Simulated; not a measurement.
# ZnIn2O4: exchanged sites, part 3 of 4

This session takes ZnIn2O4 and sets out to find the cost of antisite disorder.

DFT PBE, scalar-relativistic, plane waves, PAW. The steps go on from the part before.

### 5 The final cell at tighter settings

input.yaml

```yaml
crystal:
  lattice:
    - [4.506596, 4.507027, -1.4e-05]
    - [-4.520637, 4.521068, 0.024906]
    - [-0.024921, 0.024892, 9.054249]
  atoms:
    - { symbol: In, position: [0.5014340097, 0.998404385, 0.2457660806] }
    - { symbol: Zn, position: [0.0014593765, 0.4980716572, 0.7535436659] }
    - { symbol: In, position: [0.5014615331, 0.5042207866, 0.4932172767] }
    - { symbol: In, position: [0.0014455715, 0.0038946794, 0.0098333079] }
    - { symbol: In, position: [0.758397551, 0.0072631363, 0.6233823126] }
    - { symbol: Zn, position: [0.2456770478, 0.4934604646, 0.1253775391] }
    - { symbol: Zn, position: [0.0014298889, 0.2541518304, 0.368035896] }
    - { symbol: In, position: [0.5014520984, 0.7418451077, 0.8822511513] }
    - { symbol: In, position: [0.0014396527, 0.7415396668, 0.3714367211] }
    - { symbol: In, position: [0.5014276186, 0.2596889998, 0.8816250246] }
    - { symbol: In, position: [0.2444255944, 0.0072851217, 0.6233892065] }
    - { symbol: Zn, position: [0.7573713473, 0.4934063747, 0.1253037839] }
    - { symbol: O, position: [0.7702345618, 0.0007241419, 0.3824876185] }
    - { symbol: O, position: [0.2615700851, 0.5003322909, 0.8819753102] }
    - { symbol: O, position: [0.0014030483, 0.2426004511, 0.6172071584] }
    - { symbol: O, position: [0.501407099, 0.7249995468, 0.1202778677] }
    - { symbol: O, position: [0.0014310945, 0.7634381029, 0.6186298371] }
    - { symbol: O, position: [0.5015134079, 0.2719298227, 0.1190550686] }
    - { symbol: O, position: [0.232657139, 0.0006976906, 0.3824932066] }
    - { symbol: O, position: [0.7413287557, 0.5002964727, 0.8819855664] }
    - { symbol: O, position: [0.2697238526, 0.0011077753, 0.868168022] }
    - { symbol: O, position: [0.7695226942, 0.4938815456, 0.3639967533] }
    - { symbol: O, position: [0.5014136232, 0.2359677397, 0.6339863323] }
    - { symbol: O, position: [0.0014201639, 0.7268684315, 0.1321434084] }
    - { symbol: O, position: [0.7331567052, 0.0010934892, 0.8681752449] }
    - { symbol: O, position: [0.2333620066, 0.4938648287, 0.3640174983] }
    - { symbol: O, position: [0.5014158418, 0.7725798878, 0.6332464518] }
    - { symbol: O, position: [0.0015323926, 0.2709958308, 0.1373752043] }
basis:
  ecutwfc: 420
kpoints:
  mp_grid: { grid: [5, 5, 4] }
hamiltonian:
  xc: pbe
scf:
  occupations: { method: gaussian, width: 0.1 }
  n_extra_bands: 14
output:
  forces: true
  stress: true
  eigenvalues: true
  populations: true
  dos:
    method: { smearing: { sigma: 0.1, scheme: gaussian } }
    projected: true
    de: 0.02
  write_density: true
  write_potential: true
  elf: true
  volumetric_format: npy
```

On the command line:

```bash
$ dft run input.yaml --threads 4 --pin off --max-ram 9216MiB --backend cpu --events-out ev --progress --plain --runs-dir out
```

The program printed:

```text
Warning: RAYON_NUM_THREADS=4 ignored (pool sized by the plan → 4); use --threads N
scf.n_extra_bands = 14 over 124 filled bands (N_el = 248.0): the run solves 138 bands
Engine: dft, x86_64-unknown-linux-gnu
[... 5 set-up lines as earlier in the session ...]
  parameter kappa = 0.804
  parameter beta = 0.06672455060314922
  exchange = pbe_x(kappa = kappa, mu = beta*pi^2/3)
  correlation = pbe_c(beta = beta)
Crystal: 28 atoms, lattice volume = 368.948 Å³
Basis set: ecut = 420 eV, 7231 PW (Γ), exchange–correlation on 90×90×128 points (8 copies of the dense FFT grid, shifted against one another)
Bands: 138, of which v1, the nominal top of the filled ones, is band 124 counted from 1 (123 counted from 0)
Symmetry: 1 space group operations
Space group: P1 (ITA 1), of the structure as read, at distance tolerance 7.2e-5 Å
k-points: 51 of 100 (time reversal used)
Non-local potential: In, projectors of the file, l = 0: 2, l = 1: 2, l = 2: 2, l = 3: 2
Non-local potential: Zn, projectors of the file, l = 0: 2, l = 1: 2, l = 2: 3, l = 3: 1
Non-local potential: O, projectors of the file, l = 0: 2, l = 1: 2, l = 2: 1
PAW form: soft (Blöchl's): semilocal exchange-correlation on the pseudo side does not see the compensation charge
PAW one-centre angular grid: In, 590 points (default); XC on 64 Gauss nodes
PAW one-centre angular grid: Zn, 590 points (default); XC on 64 Gauss nodes
PAW one-centre angular grid: O, 110 points (default); XC on 64 Gauss nodes
Initial density: superposition of atomic densities (neutral atoms: chi_scale 0, normalization atom), corrected by the library's trained network
Initial wavefunctions: pseudopotential atomic-orbital guess
Functional: x = pbe(κ = 0.804, μ = 0.2195149727645171), c = pbe(β = 0.06672455060314922)
SCF iter   1: F=—  HF=-67139.052002 eV  |F-HF|=—  |Δ(HF+E_count)|=         —  Δρ=1.47e-3  dr2=5.88e-3  ethr=1.77e-3  ⟨swp⟩=5.9  Hψ=26666  notcnv=0  defer=50
preconditioner: auto → Resta (q_TF=auto, 2.554 Å⁻¹)  ε∞=6.4  [insulator: Δε(μ)=0.285 eV  Ē_g=13.129 eV  σ=0.100 eV  W_gap=0.94  n_scr=106 (ndim 8)  ℏωp=30.4 eV  f_vac=0.024  D(μ)=0.08/eV (n_scr^D=0)  ε∞_Penn≈6.4]
SCF iter   2: F=—  HF=-67139.055869 eV  |F-HF|=—  |Δ(HF+E_count)|=   3.87e-3  Δρ=6.76e-4  dr2=1.08e-3  ethr=2.37e-6  ⟨swp⟩=2.0  Hψ=14790  notcnv=0  defer=102
SCF iter   3: F=—  HF=-67139.056546 eV  |F-HF|=—  |Δ(HF+E_count)|=   6.77e-4  Δρ=3.26e-4  dr2=3.49e-4  ethr=4.35e-7  ⟨swp⟩=2.0  Hψ=12151  notcnv=0  defer=102
SCF iter   4: F=—  HF=-67139.056786 eV  |F-HF|=—  |Δ(HF+E_count)|=   2.40e-4  Δρ=1.18e-4  dr2=5.47e-5  ethr=1.41e-7  ⟨swp⟩=2.0  Hψ=12151  notcnv=0  defer=102
SCF iter   5: F=—  HF=-67139.057086 eV  |F-HF|=—  |Δ(HF+E_count)|=   3.01e-4  Δρ=4.43e-5  dr2=8.82e-6  ethr=2.21e-8  ⟨swp⟩=2.1  Hψ=12287  notcnv=0  defer=102
SCF iter   6: F=—  HF=-67139.057089 eV  |F-HF|=—  |Δ(HF+E_count)|=   3.01e-6  Δρ=3.12e-5  dr2=2.93e-6  ethr=3.56e-9  ⟨swp⟩=2.0  Hψ=12459  notcnv=0  defer=102
SCF iter   7: F=—  HF=-67139.057089 eV  |F-HF|=—  |Δ(HF+E_count)|=   5.03e-7  Δρ=9.10e-6  dr2=2.46e-7  ethr=1.18e-9  ⟨swp⟩=2.0  Hψ=12519  notcnv=0  defer=102
SCF iter   8: F=-67139.057089 eV  HF=-67139.057089 eV  |F-HF|=1.75e-8  |Δ(HF+E_count)|=   6.75e-8  Δρ=3.05e-6  dr2=4.28e-8  ethr=4.03e-11  ⟨swp⟩=13.6  Hψ=50741  notcnv=0
SCF 1 converged in 8 iterations: F = -67139.057089 eV  dr2 = 4.28e-8
SCF converged after 8 iterations
Free energy (F): -67139.057089 eV
Harris-Foulkes:  -67139.057089 eV  (|F-HF|=1.75e-8)
Internal energy: -67139.056639 eV  (E = F + TS)
E sigma→0 (E₀):  -67139.056864 eV
Entropy (-TS):   -0.000450 eV (-0.016 meV/atom)
Fermi energy:    8.360909 eV
--- Per-component energies (eV) ---
  E_band       = 29.798972
  E_kinetic    = 5270.636737
  E_local      = -20649.996947  (includes V_loc(G=0)·N_el)
  E_nonlocal   = 6220.943192
  E_hartree    = 8181.921053
  E_xc         = -3429.806494
  E_vxc        = -2483.590044  (∫ρ·V_xc dr)
  E_paw        = -43147.238245  (= ΣΔE_a)
  E_vpaw       = -4692.066680  (= ΣTr[D̂ρ^β])
  E_aug_tail   = 0.037270  (compensation charges beyond the density's cutoff)
  E_ewald      = -19585.553206
  E_smearing   = -0.000450  (= −TS)
  E_closure    = 0.000000  (closes the sum)
  Σ components = -67139.057089   (vs F -67139.057089, Δ=0.00e0)
--- Forces (eV/Å), atoms counted from 1 ---
  atom   1  In     0.00264670    -0.00214664    -0.00182880
  atom   2  Zn     0.00037750    -0.00098728    -0.00123808
  atom   3  In    -0.00026640    -0.00089276    -0.00711788
  atom   4  In     0.00108621    -0.00102999     0.00438965
  atom   5  In     0.00144045     0.00481983    -0.00364977
  atom   6  Zn    -0.00019000    -0.00249486    -0.00011540
  atom   7  Zn    -0.00141059     0.00191886    -0.00417989
  atom   8  In     0.00068042    -0.00135333     0.00690520
  atom   9  In     0.00118109    -0.00139093    -0.00300908
  atom  10  In    -0.00297288     0.00349088     0.00508893
  atom  11  In    -0.00343037    -0.00127113    -0.00399100
  atom  12  Zn     0.00059441    -0.00043702     0.00095117
  atom  13  O     -0.00560267    -0.01304815     0.00598714
  atom  14  O      0.00472551     0.00267731     0.00353331
  atom  15  O      0.00398475    -0.00434992    -0.00178721
  atom  16  O     -0.01491181     0.01579594    -0.00339737
  atom  17  O     -0.00043120     0.00053392    -0.00422877
  atom  18  O      0.01452775    -0.01507256    -0.00663182
  atom  19  O      0.01216533     0.00480481     0.00624186
  atom  20  O     -0.00241463    -0.00468373     0.00293552
  atom  21  O     -0.00623665    -0.00508533    -0.00378822
  atom  22  O     -0.01072511    -0.00391477    -0.00222860
  atom  23  O     -0.00580951     0.00601740     0.00514861
  atom  24  O     -0.01518136     0.01592875     0.00515898
  atom  25  O      0.00522813     0.00585318    -0.00431280
  atom  26  O      0.00502228     0.01143995    -0.00190961
  atom  27  O      0.00434694    -0.00288847     0.00415529
  atom  28  O      0.01156605    -0.01222318     0.00289411
  max |Σ_I F_I| component: 2.45e-5 eV/Å
--- Stress (GPa, compression-positive) ---
        0.106111      -0.007745      -0.020815
       -0.007745       0.098749       0.020440
       -0.020815       0.020440      -0.217779
  P = ⅓ Tr σ = -0.0043 GPa (-0.043 kbar)
--- Band table (eV; the first three rows and the last of 51) ---
  k-point 0: bands = ["-10.0025", "-9.6266", "-9.5333", "-9.5277", "-9.4568", "-9.1806", "-9.1266", "-9.0175", "-8.8849", "-8.8751", "-8.8251", "-8.7363", "-8.7101", "-8.6458", "-8.6236", "-8.5230", "-5.0538", "-5.0290", "-5.0247", "-5.0028", "-4.9889", "-4.9723", "-4.9373", "-4.9313", "-4.9144", "-4.8835", "-4.8718", "-4.8280", "-4.7937", "-4.7937", "-4.7712", "-4.7617", "-4.7428", "-4.7171", "-4.6761", "-4.6589", "-4.6449", "-4.6141", "-4.5700", "-4.5451", "-4.5308", "-4.4959", "-4.4236", "-4.4200", "-4.4141", "-4.3816", "-4.3704", "-4.3586", "-4.3279", "-4.2960", "-4.1777", "-4.1198", "-3.8053", "-3.7536", "-3.6436", "-3.6435", "1.6112", "2.2455", "2.4300", "2.5687", "2.6229", "2.7626", "2.8803", "3.0121", "3.2788", "3.2911", "3.3207", "3.3272", "3.3926", "3.4428", "3.5214", "3.5933", "3.6019", "3.7202", "3.8194", "3.8675", "3.9110", "4.0020", "4.0102", "4.1100", "4.1123", "4.1660", "4.1782", "4.2399", "4.2944", "4.3348", "4.4420", "4.5961", "4.7290", "5.0606", "5.1439", "5.2112", "5.2282", "5.2677", "5.3804", "5.5057", "5.6103", "5.6342", "5.7983", "5.8122", "5.8528", "5.9087", "6.0909", "6.1412", "6.1885", "6.4473", "6.5099", "6.6469", "6.7085", "7.0290", "7.0547", "7.0841", "7.1798", "7.2694", "7.3037", "7.3268", "7.4310", "7.4866", "7.4991", "7.7229", "7.7443", "7.8796", "7.9196", "8.1922", "8.4677", "11.4558", "11.7574", "12.2146", "12.7897", "12.8142", "12.8403", "13.3477", "13.8562", "13.9547", "14.0255", "14.0841", "14.4387", "14.6706"]
  k-point 1: bands = ["-9.9926", "-9.6298", "-9.5392", "-9.5343", "-9.4708", "-9.1554", "-9.1254", "-9.0086", "-8.8962", "-8.8748", "-8.8383", "-8.7408", "-8.6939", "-8.6494", "-8.6236", "-8.5234", "-5.0486", "-5.0268", "-5.0149", "-5.0013", "-4.9883", "-4.9811", "-4.9443", "-4.9303", "-4.9137", "-4.8981", "-4.8673", "-4.8272", "-4.8127", "-4.7956", "-4.7842", "-4.7815", "-4.7468", "-4.6978", "-4.6894", "-4.6454", "-4.6380", "-4.6184", "-4.5866", "-4.5427", "-4.5222", "-4.4909", "-4.4236", "-4.4190", "-4.3823", "-4.3737", "-4.3688", "-4.3358", "-4.3230", "-4.2964", "-4.1822", "-4.0804", "-3.8088", "-3.7948", "-3.6698", "-3.6369", "1.6908", "2.1819", "2.4710", "2.6058", "2.6631", "2.7012", "2.8450", "2.9825", "3.2620", "3.2800", "3.3076", "3.3251", "3.3542", "3.4103", "3.5215", "3.5335", "3.6033", "3.7387", "3.7827", "3.8294", "3.8942", "3.9761", "4.0056", "4.0960", "4.1330", "4.1581", "4.1638", "4.3466", "4.3589", "4.3820", "4.5315", "4.6760", "4.7531", "4.8410", "5.0643", "5.1266", "5.2221", "5.3481", "5.4464", "5.4732", "5.6063", "5.6204", "5.8522", "5.8579", "5.8975", "6.0548", "6.0985", "6.1990", "6.4107", "6.4711", "6.4866", "6.7043", "6.7092", "6.7983", "7.0275", "7.0742", "7.0816", "7.1897", "7.2476", "7.3275", "7.3934", "7.4156", "7.4993", "7.6364", "7.7001", "7.8464", "7.8504", "8.1913", "9.0344", "11.0039", "11.7539", "12.4634", "12.8563", "12.9845", "13.0359", "13.2850", "13.8223", "14.0123", "14.0191", "14.0996", "14.3929", "14.5117"]
  k-point 2: bands = ["-9.9820", "-9.6345", "-9.5530", "-9.5354", "-9.4791", "-9.1321", "-9.1241", "-8.9974", "-8.9095", "-8.8745", "-8.8521", "-8.7420", "-8.6792", "-8.6554", "-8.6236", "-8.5237", "-5.0413", "-5.0269", "-5.0075", "-4.9944", "-4.9914", "-4.9829", "-4.9570", "-4.9286", "-4.9134", "-4.9038", "-4.8606", "-4.8388", "-4.8268", "-4.8008", "-4.7998", "-4.7973", "-4.7403", "-4.7004", "-4.6858", "-4.6458", "-4.6256", "-4.6209", "-4.5943", "-4.5419", "-4.5170", "-4.4845", "-4.4239", "-4.4178", "-4.3791", "-4.3682", "-4.3670", "-4.3328", "-4.2968", "-4.2784", "-4.1727", "-4.0023", "-3.8980", "-3.8121", "-3.6824", "-3.6304", "1.8310", "2.0433", "2.5069", "2.5877", "2.7107", "2.7734", "2.8168", "2.9057", "3.2129", "3.2634", "3.2971", "3.3243", "3.3458", "3.3678", "3.4650", "3.5229", "3.6034", "3.6988", "3.7575", "3.8089", "3.9077", "3.9756", "4.0092", "4.0886", "4.1490", "4.1616", "4.1738", "4.4216", "4.4887", "4.5059", "4.5947", "4.5970", "4.6717", "4.7266", "5.0353", "5.1373", "5.1602", "5.2196", "5.5909", "5.5982", "5.6189", "5.6891", "5.8519", "5.8688", "6.0059", "6.0358", "6.1552", "6.1939", "6.4198", "6.5378", "6.5444", "6.6096", "6.7485", "6.8318", "6.9288", "7.0477", "7.0949", "7.1941", "7.2078", "7.2951", "7.3311", "7.3863", "7.4672", "7.4994", "7.6316", "7.7870", "7.8344", "8.1905", "9.9862", "10.0558", "11.9946", "12.4440", "12.9475", "13.0994", "13.4537", "13.5097", "13.6550", "13.6711", "13.9069", "14.1062", "14.3331", "14.4430"]
  k-point 50: bands = ["-9.8930", "-9.5979", "-9.5868", "-9.4928", "-9.4126", "-9.1582", "-9.1166", "-9.0579", "-9.0197", "-8.8525", "-8.8331", "-8.7521", "-8.7403", "-8.6635", "-8.6389", "-8.5336", "-5.0859", "-5.0375", "-5.0146", "-5.0024", "-4.9765", "-4.9555", "-4.9262", "-4.9139", "-4.8946", "-4.8844", "-4.8581", "-4.8321", "-4.8201", "-4.8035", "-4.7529", "-4.7281", "-4.7027", "-4.6785", "-4.6648", "-4.6445", "-4.6424", "-4.5907", "-4.5487", "-4.5317", "-4.4919", "-4.4651", "-4.4364", "-4.4309", "-4.4060", "-4.3871", "-4.3610", "-4.3392", "-4.3358", "-4.2898", "-4.2155", "-4.0235", "-3.9383", "-3.9062", "-3.7953", "-3.7487", "2.1914", "2.4526", "2.5006", "2.7053", "2.7371", "2.9282", "2.9828", "3.1977", "3.2325", "3.3401", "3.4143", "3.4543", "3.5107", "3.5479", "3.5596", "3.5919", "3.6471", "3.7247", "3.7512", "3.8254", "3.8676", "3.8977", "3.9670", "4.0243", "4.0939", "4.1617", "4.2022", "4.2709", "4.3563", "4.5144", "4.5960", "4.6212", "4.7024", "4.7931", "4.8496", "4.9098", "5.1121", "5.2171", "5.3587", "5.4473", "5.4654", "5.5782", "5.6819", "5.7907", "5.9406", "6.0805", "6.1308", "6.1529", "6.2525", "6.3433", "6.4350", "6.5048", "6.5729", "6.6488", "6.7278", "6.8184", "6.8555", "6.9282", "7.0044", "7.1132", "7.1911", "7.3155", "7.4154", "7.5186", "7.6084", "7.7286", "7.7684", "7.9213", "10.6533", "11.5147", "11.7411", "12.2597", "12.7638", "13.3134", "13.3639", "13.8120", "13.9290", "14.2311", "14.4789", "14.6333", "14.8919", "15.1472"]
--- Löwdin populations: 28 sites ---
  site symbol       q [e]
     0     In     11.8849
     1     Zn     10.5274
     2     In     11.8540
     3     In     11.8747
     4     In     11.8961
     5     Zn     10.5193
     6     Zn     10.5134
     7     In     11.9176
     8     In     11.9450
     9     In     11.9200
    10     In     11.8961
    11     Zn     10.5193
    12      O      6.8060
    13      O      6.9283
    14      O      6.9135
    15      O      6.8785
    16      O      6.8421
    17      O      6.8859
    18      O      6.8060
    19      O      6.9284
    20      O      6.7372
    21      O      6.8902
    22      O      6.7373
    23      O      6.8900
    24      O      6.7372
    25      O      6.8902
    26      O      6.7350
    27      O      7.0020
  spilling = 0.004534 (of n_electrons = 248.000000)
```

Run time: 61 s. Hardware: 4 threads of Intel Xeon 6975P-C (Granite Rapids), shared host; peak memory 2.7 GiB.

Per atom:

```
atom  Löwdin electrons
 In1             11.88
 Zn2             10.53
 In3             11.85
 In4             11.87
 In5             11.90
 Zn6             10.52
 Zn7             10.51
 In8             11.92
 In9             11.95
In10             11.92
In11             11.90
Zn12             10.52
 O13              6.81
 O14              6.93
 O15              6.91
 O16              6.88
 O17              6.84
 O18              6.89
 O19              6.81
 O20              6.93
 O21              6.74
 O22              6.89
 O23              6.74
 O24              6.89
 O25              6.74
 O26              6.89
 O27              6.73
 O28              7.00
```

The Löwdin counts miss 1.12 of the 248 electrons, which the atomic orbitals do not span, so they are no charges.

States per atom in windows of 1 eV from the Fermi level (dos.tsv, pdos.tsv; Gaussians of 0.1 eV), as far up as the solved bands hold all states:

| from | to | total | O 2p | Zn 3d | In 5s | In 5p | O 2s |
| --- | --- | --- | --- | --- | --- | --- | --- |
| -8 | -7 | 0.000 | 0.000 | 0.000 | 0.000 | 0.000 | 0.000 |
| -7 | -6 | 0.081 | 0.045 | 0.008 | 0.020 | 0.003 | 0.002 |
| -6 | -5 | 0.599 | 0.274 | 0.187 | 0.086 | 0.024 | 0.011 |
| -5 | -4 | 1.281 | 0.311 | 0.866 | 0.033 | 0.035 | 0.010 |
| -4 | -3 | 0.777 | 0.433 | 0.209 | 0.018 | 0.066 | 0.014 |
| -3 | -2 | 0.765 | 0.622 | 0.050 | 0.009 | 0.049 | 0.009 |
| -2 | -1 | 0.897 | 0.789 | 0.044 | 0.004 | 0.023 | 0.007 |
| -1 | 0 | 0.456 | 0.381 | 0.055 | 0.001 | 0.007 | 0.003 |
| 0 | 1 | 0.005 | 0.001 | 0.000 | 0.002 | 0.000 | 0.001 |
| 1 | 2 | 0.025 | 0.008 | 0.000 | 0.008 | 0.002 | 0.004 |
| 2 | 3 | 0.066 | 0.023 | 0.000 | 0.021 | 0.010 | 0.009 |
| 3 | 4 | 0.141 | 0.043 | 0.001 | 0.051 | 0.024 | 0.016 |
| 4 | 5 | 0.210 | 0.058 | 0.000 | 0.072 | 0.041 | 0.019 |

The projections are the largest ones alone and need not add up to the total; deeper states lie under the table's range.

Density in a lattice plane of the grid's cell (edges 6.37 and 9.05 Å, at 0.493 of the third edge), which holds Zn and In and O.

Values in e/Å³, 12 rows by 8 columns:
```
 0.06  0.40  5.40  0.79  0.14  0.74  5.44  0.43
 1.05  0.52  3.61  0.64  0.13  0.60  3.65  0.54
38.18  0.64  0.15  0.07  0.04  0.07  0.15  0.60
 0.73  0.16  0.03  0.04  0.07  0.04  0.03  0.15
 0.05  0.03  0.03  0.22  1.17  0.24  0.03  0.03
 0.02  0.06  0.15  1.13 12.44  1.25  0.15  0.06
 0.11  0.64  3.11  0.60  2.13  0.60  3.05  0.68
 0.12  0.91  5.67  0.40  0.09  0.37  5.59  0.98
 0.06  0.17  0.44  0.12  0.04  0.11  0.44  0.18
 0.11  0.49 11.67  0.38  0.10  0.36 11.46  0.53
 0.09  0.47 10.46  0.39  0.11  0.37 10.37  0.52
 0.03  0.11  0.34  0.16  0.07  0.15  0.34  0.12
```
Columns run along the first of these edges and rows up along the second, over one cell in 8 and 12 even steps from the bottom left corner. Atoms in the plane (fractional): Zn at (0.00, 0.75), In at (0.50, 0.49), Zn at (0.25, 0.13), Zn at (0.76, 0.13), O at (0.26, 0.88), O at (0.74, 0.88), O at (0.77, 0.36), O at (0.23, 0.36).

ELF in the same plane.

Ten even steps from ' ' (0.00) to '@' (0.83):
```
  ..++@@@@@@**..  ..++@@@@@@++..
  ..%%@@++%%%%--..::%%%%++@@%%..
....++@@##@@%%--..::%%@@##@@++..
    ..##@@%%**..  ..**%%@@##..  
    ....----..      ..--==....  
  ..::..                  ..::..
......                      ....
            ..::::::..          
          ..--::  ..--..        
    ..----..::      ::..----..  
  ..**%%%%++::..  ..::++%%%%**..
  --@@@@##@@--::::::--@@##@@@@--
  --@@##++@@##......##@@++##@@--
  ..**@@@@@@++..  ..++@@@@@@**..
    ..----::..      ..::----..  
    ..........      ..........  
  ....      ..      ..      ....
  ....      ..      ..      ....
    ..........      ..........  
    ..::::::..      ..::::::..  
```
Columns run along the first of these edges and rows up along the second, over one cell in 16 and 20 even steps from the bottom left corner. Atoms in the plane (fractional): Zn at (0.00, 0.75), In at (0.50, 0.49), Zn at (0.25, 0.13), Zn at (0.76, 0.13), O at (0.26, 0.88), O at (0.74, 0.88), O at (0.77, 0.36), O at (0.23, 0.36).

Both are smooth fields of the valence electrons: close to the nuclei they are not physical.

Outside the cores ELF peaks at 0.85 in the shell around O, 0.6 Å from O; 0.84 beside O, off the lines to its neighbours, 0.6 Å from O.

In this step's main run the largest force is 0.02 eV/Å and the pressure 0.0 GPa.

Local order, counting as bonded all pairs within 1.2 times the summed covalent radii, but none from a metal cation to another cation:

| atom → neighbour | mean count | mean length (Å) | spread (Å) |
| --- | --- | --- | --- |
| In → O | 5.25 | 2.17 | 0.05 |
| Zn → O | 5.25 | 2.14 | 0.06 |
| O → In | 2.62 | 2.17 | 0.05 |
| O → Zn | 1.31 | 2.14 | 0.06 |

Coordination numbers: In 4-fold × 3, 6-fold × 5; Zn 4-fold × 1, 5-fold × 1, 6-fold × 2; O 3-fold × 1, 4-fold × 15.

Angles between such bonds (mean ± spread): 108 ± 14° at O.

```
energy over the crystal (meV/atom)  : 34.7
energy an exchange (eV)             : 0.32
volume over the crystal's (ratio)   : 0.997
gap on the mesh (eV)                : 0.28
mean shift from the ideal sites (Å) : 0.06
```

(Part 3 of 4 ends here.)
